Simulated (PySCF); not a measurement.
# NaAt at other levels of theory

Aim: see what other levels and later steps give for NaAt.

The runs use PySCF 2.14.0; method and basis as typed in the scripts.

5 further runs of the same task are left out: 1 for a known fault of the program, 4 that didn't finish.

### Step 1. Starting geometry

NaAt: 2 atoms, charge 0, spin multiplicity 1.

Bond lengths: Na1–At2 3.208 Å.

### Step 2. The base run

File input.py:

```python
from pyscf import gto, dft

mol = gto.M(
    atom='Na 0 0 0; At 0 0 3.208',
    basis='def2-svpd',
    ecp={'At': 'def2-svpd'},
    charge=0,
    spin=0,
    verbose=4,
)
mf = dft.RKS(mol, xc='pw91')
mf.kernel()
mf.dip_moment()
print('orbital energies (hartree):', mf.mo_energy[..., max(0, mol.nelec[1]-3):mol.nelec[0]+3].round(4))
```

On the command line:

```
$ OMP_NUM_THREADS=1 python input.py
```

Its log is not repeated here.

It gives: E(SCF) = -424.875836 Eh, 11 cycles, μ = 9.88 D.

The bond length is a typed value, not an optimised one.

### Step 3. Pbe0

Variant 1 changes functional: pw91 → pbe0.

input.py: that of step 2 with these lines changed.

```diff
@@ -10,3 +10,3 @@
 )
-mf = dft.RKS(mol, xc='pw91')
+mf = dft.RKS(mol, xc='pbe0')
 mf.kernel()
```

On the command line:

```
$ OMP_NUM_THREADS=1 python input.py
```

The log of the run, cut to the lines that bear on the results:

```text
[lines on the frontier levels of each cycle are left out]
PySCF version 2.14.0

[INPUT] verbose = 4
[INPUT] num. atoms = 2
[INPUT] num. electrons = 36
[INPUT] charge = 0
[INPUT] spin (= nelec alpha-beta = 2S) = 0
[INPUT] symmetry False subgroup None
[INPUT] Mole.unit = angstrom
[INPUT] Symbol           X                Y                Z      unit          X                Y                Z       unit  Magmom
[INPUT]  1 Na     0.000000000000   0.000000000000   0.000000000000 AA    0.000000000000   0.000000000000   0.000000000000 Bohr   0.0
[INPUT]  2 At     0.000000000000   0.000000000000   3.208000000000 AA    0.000000000000   0.000000000000   6.062241407605 Bohr   0.0

nuclear repulsion = 45.3627596642768
number of shells = 21
number of NR pGTOs = 106
number of NR cGTOs = 53
basis = def2-svpd
ecp = {'At': 'def2-svpd'}

******** <class 'pyscf.dft.rks.RKS'> ********
method = RKS
initial guess = minao
damping factor = 0
level_shift factor = 0
DIIS = <class 'pyscf.scf.diis.CDIIS'>
diis_start_cycle = 1
diis_space = 8
diis_damp = 0
SCF conv_tol = 1e-09
SCF conv_tol_grad = None
SCF max_cycles = 50
direct_scf = True
direct_scf_tol = 1e-13
XC library pyscf.dft.libxc version 7.0.0
    S. Lehtola, C. Steigemann, M. J.T. Oliveira, and M. A.L. Marques.,  SoftwareX 7, 1–5 (2018)
XC functionals = pbe0
    C. Adamo and V. Barone.,  J. Chem. Phys. 110, 6158 (1999)
    M. Ernzerhof and G. E. Scuseria.,  J. Chem. Phys. 110, 5029 (1999)
radial grids:
    Treutler-Ahlrichs [JCP 102, 346 (1995); DOI:10.1063/1.469408] (M4) radial grids

becke partition: Becke, JCP 88, 2547 (1988); DOI:10.1063/1.454033
pruning grids: <function nwchem_prune>
grids dens level: 3
symmetrized grids: False
atomic radii adjust function: <function treutler_atomic_radii_adjust>
small_rho_cutoff = 0
Set gradient conv threshold to 3.16228e-05
Initial guess from minao.
tot grids = 42112
init E= -392.151982833827
cycle= 1 E= -423.452725353873  delta_E= -31.3  |g|= 2.22  |ddm|= 12.6
cycle= 2 E= -419.7394647885  delta_E= 3.71  |g|= 2.57  |ddm|=  8.5
cycle= 3 E= -424.486105804262  delta_E= -4.75  |g|= 0.622  |ddm|= 5.17
cycle= 4 E= -424.672664969451  delta_E= -0.187  |g|= 0.229  |ddm|= 1.94
cycle= 5 E= -424.688459638285  delta_E= -0.0158  |g|= 0.0808  |ddm|= 0.371
cycle= 6 E= -424.690636427046  delta_E= -0.00218  |g|= 0.0228  |ddm|= 0.129
cycle= 7 E= -424.690906346772  delta_E= -0.00027  |g|= 0.0036  |ddm|= 0.0653
cycle= 8 E= -424.690913142154  delta_E= -6.8e-06  |g|= 0.000127  |ddm|= 0.00868
cycle= 9 E= -424.690913174239  delta_E= -3.21e-08  |g|= 2.25e-05  |ddm|= 0.000804
cycle= 10 E= -424.690913174806  delta_E= -5.67e-10  |g|= 2.49e-06  |ddm|= 9.44e-05
Extra cycle  E= -424.690913174809  delta_E= -2.5e-12  |g|= 2.15e-06  |ddm|= 1.2e-05
converged SCF energy = -424.690913174809
Dipole moment(X, Y, Z, Debye): -0.00000,  0.00000, -10.51792
orbital energies (hartree): [-0.2195 -0.1976 -0.1976 -0.0797 -0.0093 -0.0093]
```

It took 2.2 s on 1 thread of Arm Neoverse V1, shared host.

This run: E(SCF) = -424.690913 Eh, 10 cycles, μ = 10.52 D.

### Step 4. Hf,lyp

Variant 2 changes functional: pw91 → hf,lyp.

input.py: that of step 2 with these lines changed.

```diff
@@ -10,3 +10,3 @@
 )
-mf = dft.RKS(mol, xc='pw91')
+mf = dft.RKS(mol, xc='hf,lyp')
 mf.kernel()
```

On the command line:

```
$ OMP_NUM_THREADS=1 python input.py
```

The log of the run, cut to the lines that bear on the results:

```text
[lines on the frontier levels of each cycle are left out]
[... 36 set-up lines left out, the same as in an earlier log ...]
XC functionals = hf,lyp
    C. Lee, W. Yang, and R. G. Parr.,  Phys. Rev. B 37, 785 (1988)
    B. Miehlich, A. Savin, H. Stoll, and H. Preuss.,  Chem. Phys. Lett. 157, 200 (1989)
[... 12 set-up lines left out, the same as in an earlier log ...]
init E= -391.219885725156
cycle= 1 E= -423.762889096299  delta_E= -32.5  |g|= 1.85  |ddm|=   12
cycle= 2 E= -424.290702970722  delta_E= -0.528  |g|= 1.05  |ddm|= 5.57
cycle= 3 E= -424.604059938661  delta_E= -0.313  |g|= 0.13  |ddm|= 1.67
cycle= 4 E= -424.61114476009  delta_E= -0.00708  |g|= 0.0215  |ddm|= 0.315
cycle= 5 E= -424.611550232214  delta_E= -0.000405  |g|= 0.00596  |ddm|= 0.063
cycle= 6 E= -424.611596562884  delta_E= -4.63e-05  |g|= 0.00134  |ddm|= 0.0208
cycle= 7 E= -424.611600769902  delta_E= -4.21e-06  |g|= 0.00042  |ddm|= 0.00731
cycle= 8 E= -424.611601108587  delta_E= -3.39e-07  |g|= 0.000104  |ddm|= 0.00226
cycle= 9 E= -424.61160112676  delta_E= -1.82e-08  |g|= 2.15e-05  |ddm|= 0.000577
cycle= 10 E= -424.611601127248  delta_E= -4.88e-10  |g|= 3.24e-06  |ddm|= 7.92e-05
Extra cycle  E= -424.611601127259  delta_E= -1.17e-11  |g|= 1.34e-06  |ddm|= 8.94e-06
converged SCF energy = -424.611601127259
Dipole moment(X, Y, Z, Debye):  0.00000,  0.00000, -11.43164
orbital energies (hartree): [-0.3191 -0.3014 -0.3014 -0.0422  0.0145  0.0145]
```

Run time: 2.2 s. Hardware: 1 thread of Arm Neoverse V1, shared host.

This run: E(SCF) = -424.611601 Eh, 10 cycles, μ = 11.43 D.

### Step 5. Hse06

Variant 3 changes functional: pw91 → hse06.

input.py: that of step 2 with these lines changed.

```diff
@@ -10,3 +10,3 @@
 )
-mf = dft.RKS(mol, xc='pw91')
+mf = dft.RKS(mol, xc='hse06')
 mf.kernel()
```

On the command line:

```
$ OMP_NUM_THREADS=1 python input.py
```

The log of the run, cut to the lines that bear on the results:

```text
[lines on the frontier levels of each cycle are left out]
[... 36 set-up lines left out, the same as in an earlier log ...]
XC functionals = hse06
    J. Heyd, G. E. Scuseria, and M. Ernzerhof.,  J. Chem. Phys. 118, 8207 (2003)
    J. Heyd, G. E. Scuseria, and M. Ernzerhof.,  J. Chem. Phys. 124, 219906 (2006)
    A. V. Krukau, O. A. Vydrov, A. F. Izmaylov, and G. E. Scuseria.,  J. Chem. Phys. 125, 224106 (2006)
[... 12 set-up lines left out, the same as in an earlier log ...]
init E= -392.203661671808
cycle= 1 E= -423.414683113869  delta_E= -31.2  |g|= 2.26  |ddm|= 12.7
cycle= 2 E= -419.582514741234  delta_E= 3.83  |g|= 2.65  |ddm|=  8.7
cycle= 3 E= -424.498089875458  delta_E= -4.92  |g|= 0.612  |ddm|= 5.25
cycle= 4 E= -424.665338921387  delta_E= -0.167  |g|= 0.302  |ddm|= 2.07
cycle= 5 E= -424.698078257758  delta_E= -0.0327  |g|= 0.0862  |ddm|= 0.493
cycle= 6 E= -424.700764003039  delta_E= -0.00269  |g|= 0.021  |ddm|= 0.146
cycle= 7 E= -424.700995517007  delta_E= -0.000232  |g|= 0.00408  |ddm|= 0.0633
cycle= 8 E= -424.701005485003  delta_E= -9.97e-06  |g|= 0.000269  |ddm|= 0.0116
cycle= 9 E= -424.701005538429  delta_E= -5.34e-08  |g|= 1.63e-05  |ddm|= 0.000858
cycle= 10 E= -424.701005538575  delta_E= -1.46e-10  |g|= 7.77e-07  |ddm|= 3.63e-05
Extra cycle  E= -424.701005538576  delta_E= -4.55e-13  |g|= 9.61e-07  |ddm|= 4.41e-06
converged SCF energy = -424.701005538576
Dipole moment(X, Y, Z, Debye): -0.00000,  0.00000, -10.46156
orbital energies (hartree): [-0.2054 -0.1834 -0.1834 -0.0911 -0.0185 -0.0185]
```

It took 4.6 s on 1 thread of Arm Neoverse V1, shared host.

Outcome: E(SCF) = -424.701006 Eh, 10 cycles, μ = 10.46 D.

### Step 6. MP2 (RHF)

Variant 4 changes step after the SCF: none → mp2; SCF type: RKS → RHF; functional: pw91 → none (Hartree–Fock).

input.py: that of step 2 with these lines changed.

```diff
@@ -1,2 +1,2 @@
-from pyscf import gto, dft
+from pyscf import gto, scf, mp
 
@@ -10,4 +10,5 @@
 )
-mf = dft.RKS(mol, xc='pw91')
+mf = scf.RHF(mol)
 mf.kernel()
+mp.MP2(mf).kernel()
 mf.dip_moment()
```

On the command line:

```
$ OMP_NUM_THREADS=1 python input.py
```

The log of the run, cut to the lines that bear on the results:

```text
[lines on the frontier levels of each cycle are left out]
[... 20 set-up lines left out, the same as in an earlier log ...]
******** <class 'pyscf.scf.hf.RHF'> ********
method = RHF
[... 14 set-up lines left out, the same as in an earlier log ...]
init E= -389.936409303201
cycle= 1 E= -422.371206530938  delta_E= -32.4  |g|= 1.85  |ddm|=   12
cycle= 2 E= -422.733559586806  delta_E= -0.362  |g|= 1.18  |ddm|= 5.54
cycle= 3 E= -423.20708843271  delta_E= -0.474  |g|= 0.188  |ddm|= 1.93
cycle= 4 E= -423.222052042653  delta_E= -0.015  |g|= 0.029  |ddm|= 0.448
cycle= 5 E= -423.222704362724  delta_E= -0.000652  |g|= 0.00789  |ddm|= 0.0962
cycle= 6 E= -423.222768504762  delta_E= -6.41e-05  |g|= 0.00175  |ddm|= 0.0263
cycle= 7 E= -423.222775202407  delta_E= -6.7e-06  |g|= 0.000539  |ddm|= 0.00902
cycle= 8 E= -423.222775735165  delta_E= -5.33e-07  |g|= 0.00012  |ddm|= 0.00283
cycle= 9 E= -423.222775764818  delta_E= -2.97e-08  |g|= 3.26e-05  |ddm|= 0.000711
cycle= 10 E= -423.222775766264  delta_E= -1.45e-09  |g|= 5e-06  |ddm|= 0.000139
cycle= 11 E= -423.222775766302  delta_E= -3.87e-11  |g|= 9.92e-07  |ddm|= 2.16e-05
Extra cycle  E= -423.222775766304  delta_E= -1.59e-12  |g|= 4.2e-07  |ddm|= 2.84e-06
converged SCF energy = -423.222775766304

******** <class 'pyscf.mp.mp2.RMP2'> ********
nocc = 18, nmo = 53
E(RMP2) = -423.356489710608  E_corr = -0.133713944303879
E(SCS-RMP2) = -423.345400751899  E_corr = -0.122624985595312
E_corr(same-spin) = -0.0436520164261656
E_corr(oppo-spin) = -0.0900619278777136
Dipole moment(X, Y, Z, Debye): -0.00000, -0.00000, -11.43965
orbital energies (hartree): [-0.2925 -0.275  -0.275  -0.0297  0.0197  0.0197]
```

It took 1.1 s on 1 thread of Arm Neoverse V1, shared host.

Outcome: E(SCF) = -423.222776 Eh, 11 cycles, E(MP2) − E(SCF) = -0.13371 Eh, μ = 11.44 D (of the SCF density).

### Step 7. Side by side

| run | E(SCF) (hartree) | from base (eV) | cycles | gap (eV) | SCF dipole (D) | after the SCF |
| --- | --- | --- | --- | --- | --- | --- |
| base | -424.875836 | 0 | 11 | 1.67 | 9.88 | n/a |
| pbe0 | -424.690913 | not comparable | 10 | 3.21 | 10.52 | n/a |
| hf,lyp | -424.611601 | not comparable | 10 | 7.05 | 11.43 | n/a |
| hse06 | -424.701006 | not comparable | 10 | 2.51 | 10.46 | n/a |
| MP2 (RHF) | -423.222776 | not comparable | 11 | 6.67 | 11.44 | MP2 correlation -3.639 eV |

Wall time on 1 thread of Arm Neoverse V1, shared host, start-up included: base 2.4 s; pbe0 2.2 s; hf,lyp 2.2 s; hse06 4.6 s; MP2 (RHF) 1.1 s.

In words: The gap between the frontier levels is 1.7 eV with pw91 (0 % exact exchange) and 3.2 eV with pbe0 (25 %): exact exchange opens it. A lower total energy from another functional means nothing by itself.
